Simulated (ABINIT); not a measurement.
Runs of ABINIT 10.8.3 (patched build) on ZrB. It takes space group Fm-3m (No. 225, cubic). Conventional cell: a = 4.650 Å, b = 4.650 Å, c = 4.650 Å, α = 90.00°, β = 90.00°, γ = 90.00°. Zr (site symmetry m-3m) has 6 B at 2.33 Å as nearest neighbours. Around B (site symmetry m-3m) lie 6 Zr at 2.33 Å. 

```csv
task,level,potentials or basis,cell,k mesh,cutoff (eV),stop of the response cycle (tolvrs),acoustic sum rule (asr),q points,q points (reduced),fine-grid cutoff,gap on the mesh (eV),pressure (GPa),relaxed volume (Å³/atom)
phonons,PBEsol,PseudoDojo NC SR PBEsol v0.4.1 standard,as given,"6 × 6 × 6, with 4 shifts",925,1e-08,1,-,-,-,-,29.5,-
phonons at a zone-boundary q,PBEsol,JTH PAW PBE v2.0,as given,"6 × 6 × 6, with 4 shifts",435,1e-08,-,"["X", "L"]","[[0.5, 0.0, 0.5], [0.5, 0.5, 0.5]]",870.764 eV,-,29.2,-
relaxation of cell and atoms,PBE+D2,JTH PAW PBE v2.0,relaxed,8 × 8 × 8,463,-,-,-,-,925.187 eV,none,0.0,14.36
single point,WC,PseudoDojo NC SR PBEsol v0.4.1 standard,as given,8 × 8 × 8,1344,-,-,-,-,-,none,30.7,-
relaxation of cell and atoms,PBE,"unnamed-code PAW PBE default generated set, frozen core",relaxed,8 × 8 × 8,419,-,-,-,-,838.111 eV,none,0.0,(a)
single point,PBEsol,JTH PAW PBE v2.0,as given,8 × 8 × 8,435,-,-,-,-,870.764 eV,none,29.4,-
single point,PBEsol,PseudoDojo NC SR PBEsol v0.4.1 standard,as given,8 × 8 × 8,925,-,-,-,-,-,none,29.7,-
relaxation of cell and atoms,PBEsol,PseudoDojo NC SR PBEsol v0.4.1 standard,relaxed,8 × 8 × 8,1034,-,-,-,-,-,none,0.0,14.39
```

Alike in all rows: no spin polarisation; smearing fermi-dirac 0.05 eV.

Question: Fill in the values left out.

Answer: (a) 14.75.

Caveats: the pressure on the cell as given is tens of GPa (some runs); the PAW data sets were made with another functional, which shifts forces and pressure a little (some runs); the volume moved by +14 % from the deposited cell, more than functionals usually miss (some runs); the cell is more than 3 GPa from zero pressure, which shifts response properties (some runs); pairwise dispersion overbinds metals, which lowers pressure and volume (some runs); the potentials were made for another functional, which shifts forces and pressure (some runs); the volume moved by over 15 % (some runs).

A k mesh can miss the band edges, and the runs leave out spin-orbit coupling on Zr.

A gap of «none» marks a metal or a gap under the smearing width.

Not every run made on this cell is shown here.

Timing: 8 timed runs behind this took 12 s to 18 min of wall time each (median 37 s), on 1 to 4 threads or MPI ranks of various Arm Neoverse and Intel Xeon processors. Among them: PBEsol single point (2 runs, 2 atoms), 12 to 13 s each on one thread; WC single point (2 atoms), 17 s on one thread; PBEsol cell relaxation (2 atoms), 36 s on 4 MPI ranks; PBE cell relaxation (2 atoms), 39 s on 4 MPI ranks; PBE+D2 cell relaxation (2 atoms), 40 s on one thread; PBEsol phonon run, 2.4 min on one thread. Launch command of the longest: `abinit run.abi > log 2>&1`. The times give a sense of scale, and aren't a controlled comparison. The hosts were shared with other jobs.
